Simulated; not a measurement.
**BGeH3 (triplet): one geometry, many settings**

What do other methods and options give for BGeH3 (triplet) at this geometry, and how long do they take?

The runs use an electronic-structure code, Gaussian basis; the settings change from run to run.

23 further runs of the same task are left out: 1 for a mislabelled method, 2 for a known fault of the program, 8 that didn't finish, 12 set aside as unsound or not needed.

## (1) What is computed

The geometry is a PBE0/def2-TZVP stationary point (not a proven minimum). No spin-orbit coupling is included. The filled d shell of Ge may be among the frozen orbitals whatever the setting's name suggests; the logs give the count.

5 atoms, charge 0, spin multiplicity 3.

Atoms are counted from 1 here; the program's logs count them from 0.

Bond lengths: Ge1–B2 2.042 Å, Ge1–H3 1.540 Å, Ge1–H4 1.541 Å, Ge1–H5 1.540 Å. Angles: B2–Ge1–H3 113.2°, B2–Ge1–H4 102.7°, B2–Ge1–H5 113.2°, H3–Ge1–H4 109.4°, H3–Ge1–H5 108.8°, H4–Ge1–H5 109.4°.

Coordinates:

```xyz
5
BGeH3
Ge   -0.00146    0.00000    0.23715
B     0.02955    0.00000   -1.80425
H     0.64891    1.25223    0.85453
H    -1.50967   -0.00009    0.55230
H     0.64907   -1.25215    0.85453
```

## (2) BCCD on ROHF/6-31G

in.yaml reads:

```yaml
crystal:
  periodic: [false, false, false]
  atoms:
    - {symbol: Ge, position_ang: [-0.001461, 0.000000, 0.237148]}
    - {symbol: B, position_ang: [0.029551, 0.000003, -1.804248]}
    - {symbol: H, position_ang: [0.648910, 1.252233, 0.854533]}
    - {symbol: H, position_ang: [-1.509666, -0.000094, 0.552300]}
    - {symbol: H, position_ang: [0.649065, -1.252153, 0.854532]}
basis:
  gaussian: {orbitals: 6-31G}
magnetization: {spin_polarized: false, initial_magnetization: 2}
correlation: {method: bccd, electrons: outside_noble_gas}
output: {forces: true}
```

Launch:

```console
$ dft run in.yaml --threads 1 --pin off --events-out ev --progress --plain --max-ram 2393MiB
```

Output, cut to the lines that bear on the results:

```text
Functional definition: HF
  name "HF"
  cite "Fock, Z. Phys. 61, 126 (1930) doi:10.1007/BF01340294"
  parent pbe
[...]
472 factors; integrals over basis functions are off by at most 4.3e-4 eV
[...]
mean field -57178.92908926 eV, -2101.2868867603 hartree, gradient 4.0e-6 eV, S^2 2.000000; 8 other end points of the search recorded, 0 dependent functions left out
[...]
determinant -57178.92908926 eV, -2101.2868867603 hartree, with singles and doubles -57181.74068412 eV, -2101.3902109654 hartree
determinant -57178.84854287 eV, -2101.2839267348 hartree, with singles and doubles -57181.65751041 eV, -2101.3871543881 hartree
determinant -57176.08388356 eV, -2101.1823273794 hartree, with singles and doubles -57179.43518941 eV, -2101.3054855977 hartree
determinant -57178.92908926 eV, -2101.2868867603 hartree, with singles and doubles -57181.76152591 eV, -2101.3909768870 hartree
determinant -57178.84854287 eV, -2101.2839267348 hartree, with singles and doubles -57181.67273938 eV, -2101.3877140422 hartree
15 core orbitals not correlated: weight in the atoms' cores, before any rotation towards them, 0.998 or more for the frozen orbitals, at most 0.001 for the correlated occupied ones
reference -57178.92908926 eV, -2101.2868867603 hartree; 6, 4 occupied and 23, 25 virtual orbitals, 472 factors
second order -2.02349482 eV of doubles, -0.01043787 eV of singles
cycle   1  -2.83209240 eV  change    3.4e-4 eV  update   3.1e-3
[...]
cycle  16  -2.83093853 eV  change   -7.5e-9 eV  update   3.4e-8
[...]
Total energy: -57181.76002779 eV, -2101.3909218323 hartree
Atom 0 at    -0.001461     0.000000     0.237148 Å, force     0.059629     0.000004     0.190164 eV/Å
Atom 1 at     0.029551     0.000003    -1.804248 Å, force     0.014174     0.000001    -0.649438 eV/Å
Atom 2 at     0.648910     1.252233     0.854533 Å, force     0.156308     0.286142     0.174905 eV/Å
Atom 3 at    -1.509666    -0.000094     0.552300 Å, force    -0.386455    -0.000024     0.109464 eV/Å
Atom 4 at     0.649065    -1.252153     0.854532 Å, force     0.156344    -0.286123     0.174905 eV/Å
Dipole moment:     0.011944     0.000001     0.058991 e Å
```

Wall time 5.5 s (1 thread of Arm Neoverse V1, shared host).

From the report: correlation -2.8309 eV; largest double amplitude 0.06.

## (3) CCSD on ROHF/6-31G

in.yaml: that of step 2 with these lines changed.

```diff
@@ -11,3 +11,4 @@
 magnetization: {spin_polarized: false, initial_magnetization: 2}
-correlation: {method: bccd, electrons: outside_noble_gas}
+correlation: {method: ccsd, electrons: valence}
+scf: {lower_state_search: full}
 output: {forces: true}
```

Same command.

Output, cut to the lines that bear on the results:

```text
Functional definition: HF
  name "HF"
  cite "Fock, Z. Phys. 61, 126 (1930) doi:10.1007/BF01340294"
  parent pbe
[...]
472 factors; integrals over basis functions are off by at most 4.3e-4 eV
[...]
mean field -57178.92908926 eV, -2101.2868867603 hartree, gradient 4.0e-6 eV, S^2 2.000000; 13 other end points of the search recorded, 0 dependent functions left out
[...]
determinant -57178.92908926 eV, -2101.2868867603 hartree, with singles and doubles -57185.69839635 eV, -2101.5356542075 hartree
determinant -57178.84854287 eV, -2101.2839267348 hartree, with singles and doubles -57185.61047390 eV, -2101.5324231170 hartree
determinant -57176.08388356 eV, -2101.1823273794 hartree, with singles and doubles -57183.36803342 eV, -2101.4500149491 hartree
determinant -57178.92908926 eV, -2101.2868867603 hartree, with singles and doubles -57185.69791892 eV, -2101.5356366622 hartree
[...]
reference -57178.92908926 eV, -2101.2868867603 hartree; 11, 9 occupied and 23, 25 virtual orbitals, 472 factors
second order -6.32904514 eV of doubles, -0.01049807 eV of singles
cycle   1  -6.76882855 eV  change    1.1e-6 eV  update   1.9e-6
[...]
cycle   8  -6.76882820 eV  change   -1.4e-9 eV  update   2.6e-8
[...]
Total energy: -57185.69791747 eV, -2101.5356366088 hartree
Atom 0 at    -0.001461     0.000000     0.237148 Å, force     0.050626     0.000003     0.191713 eV/Å
Atom 1 at     0.029551     0.000003    -1.804248 Å, force     0.012209     0.000001    -0.561370 eV/Å
Atom 2 at     0.648910     1.252233     0.854533 Å, force     0.122130     0.219767     0.139910 eV/Å
Atom 3 at    -1.509666    -0.000094     0.552300 Å, force    -0.307122    -0.000019     0.089837 eV/Å
Atom 4 at     0.649065    -1.252153     0.854532 Å, force     0.122157    -0.219752     0.139910 eV/Å
Dipole moment:     0.011082     0.000001     0.060271 e Å
```

Run time: 9 s. Hardware: 1 thread of Arm Neoverse V1, shared host.

From the report: correlation -6.7688 eV; T1 0.014; largest double amplitude 0.06.

## (4) BCCD(T) on ROHF/STO-3G

in.yaml: that of step 3 with these lines changed.

```diff
@@ -9,6 +9,5 @@
 basis:
-  gaussian: {orbitals: 6-31G}
+  gaussian: {orbitals: STO-3G}
 magnetization: {spin_polarized: false, initial_magnetization: 2}
-correlation: {method: ccsd, electrons: valence}
-scf: {lower_state_search: full}
+correlation: {method: bccd_t, electrons: all}
 output: {forces: true}
```

The command is unchanged.

Output, cut to the lines that bear on the results:

```text
Functional definition: HF
  name "HF"
  cite "Fock, Z. Phys. 61, 126 (1930) doi:10.1007/BF01340294"
  parent pbe
[...]
283 factors; integrals over basis functions are off by at most 3.4e-5 eV
[...]
mean field -56537.17923636 eV, -2077.7030146596 hartree, gradient 3.2e-6 eV, S^2 2.000000; 6 other end points of the search recorded, 0 dependent functions left out
[...]
determinant -56537.17923636 eV, -2077.7030146596 hartree, with singles and doubles -56539.26649948 eV, -2077.7797201648 hartree
determinant -56537.12178398 eV, -2077.7009033237 hartree, with singles and doubles -56539.20653492 eV, -2077.7775165075 hartree
determinant -56537.17923636 eV, -2077.7030146596 hartree, with singles and doubles -56539.26719794 eV, -2077.7797458324 hartree
determinant -56537.12178398 eV, -2077.7009033237 hartree, with singles and doubles -56539.20724873 eV, -2077.7775427399 hartree
reference -56537.17923636 eV, -2077.7030146596 hartree; 21, 19 occupied and 5, 7 virtual orbitals, 283 factors
second order -1.37149720 eV of doubles, -0.00281169 eV of singles
cycle   1  -2.08740642 eV  change    5.6e-4 eV  update   2.0e-3
[...]
cycle  17  -2.08641228 eV  change    1.5e-8 eV  update   2.1e-8
perturbative correction -0.02823804 eV, -0.0010377289 hartree
[...]
Total energy: -56539.29388668 eV, -2077.7807266256 hartree
Atom 0 at    -0.001461     0.000000     0.237148 Å, force    -0.325419    -0.000020     0.083556 eV/Å
Atom 1 at     0.029551     0.000003    -1.804248 Å, force     0.105823     0.000006     1.036951 eV/Å
Atom 2 at     0.648910     1.252233     0.854533 Å, force    -0.641517    -1.225732    -0.522724 eV/Å
Atom 3 at    -1.509666    -0.000094     0.552300 Å, force     1.502781     0.000093    -0.075059 eV/Å
Atom 4 at     0.649065    -1.252153     0.854532 Å, force    -0.641669     1.225653    -0.522723 eV/Å
Dipole moment:     0.009134     0.000001    -0.076016 e Å
```

Run time: 8 s. Hardware: 1 thread of Arm Neoverse V1, shared host.

From the report: correlation -2.1147 eV; largest double amplitude 0.08.

## (5) CCSD on UHF/cc-pVDZ

in.yaml: that of step 4 with these lines changed.

```diff
@@ -9,5 +9,4 @@
 basis:
-  gaussian: {orbitals: STO-3G}
-magnetization: {spin_polarized: false, initial_magnetization: 2}
-correlation: {method: bccd_t, electrons: all}
-output: {forces: true}
+  gaussian: {orbitals: cc-pVDZ, fitting: {mean_field: def2-universal-jkfit}}
+magnetization: {spin_polarized: true, initial_magnetization: 2}
+correlation: {method: ccsd, electrons: outside_noble_gas}
```

Launched as before.

Output, cut to the lines that bear on the results:

```text
Functional definition: HF
  name "HF"
  cite "Fock, Z. Phys. 61, 126 (1930) doi:10.1007/BF01340294"
  parent pbe
[...]
395 factors; integrals over basis functions are off by at most 3.7e-1 eV
[...]
mean field -57187.97422308 eV, -2101.6192892969 hartree, gradient 1.8e-6 eV, S^2 2.004540; 8 other end points of the search recorded, 0 dependent functions left out
determinant -57187.97422308 eV, -2101.6192892969 hartree, with singles and doubles -57192.65701688 eV, -2101.7913787949 hartree
determinant -57187.89406780 eV, -2101.6163436448 hartree, with singles and doubles -57192.57057058 eV, -2101.7882019523 hartree
determinant -57185.78056200 eV, -2101.5386737394 hartree, with singles and doubles -57190.37561626 eV, -2101.7075388687 hartree
determinant -57187.97422308 eV, -2101.6192892969 hartree, with singles and doubles -57192.65760795 eV, -2101.7914005167 hartree
determinant -57187.89406780 eV, -2101.6163436448 hartree, with singles and doubles -57192.57115189 eV, -2101.7882233150 hartree
15 core orbitals not correlated: weight in the atoms' cores, before any rotation towards them, 0.999 or more for the frozen orbitals, at most 0.000 for the correlated occupied ones
reference -57187.97422308 eV, -2101.6192892969 hartree; 6, 4 occupied and 35, 37 virtual orbitals, 395 factors
second order -3.64721641 eV of doubles, -0.00000000 eV of singles
cycle   1  -4.68338258 eV  change    2.3e-6 eV  update   3.9e-6
Total energy: -57192.65760566 eV, -2101.7914004322 hartree
```

Run time: 5 s. Hardware: 1 thread of Arm Neoverse V1, shared host.

From the report: ⟨S²⟩ of the determinant 2.005 (pure triplet: 2.00); correlation -4.6834 eV; T1 0.021; largest double amplitude 0.06.

## (6) All runs side by side

Where basis and cores are those of an earlier UCCSDT(Q)/cc-pVDZ run (-57192.8125 eV), and the state is the same kind, the miss against it is given.

```csv
level,correlated,functions,energy (eV),from UCCSDT(Q) (meV),time
BCCD on ROHF/6-31G,outside noble gas,44,-57181.7600,,5.5 s
CCSD on ROHF/6-31G,valence,44,-57185.6979,,9 s
BCCD(T) on ROHF/STO-3G,all,26,-56539.2939,,8 s
CCSD on UHF/cc-pVDZ,outside noble gas,56,-57192.6576,154.9,5 s
```

## (7) Summary of results

| quantity | value |
| --- | --- |
| runs | 4 |
| quickest | CCSD on UHF/cc-pVDZ, 5 s |
| slowest | CCSD on ROHF/6-31G, 9 s |

Total energies in different bases, with other cores or another treatment of relativity can't be set against each other. The times lie within a factor of two.
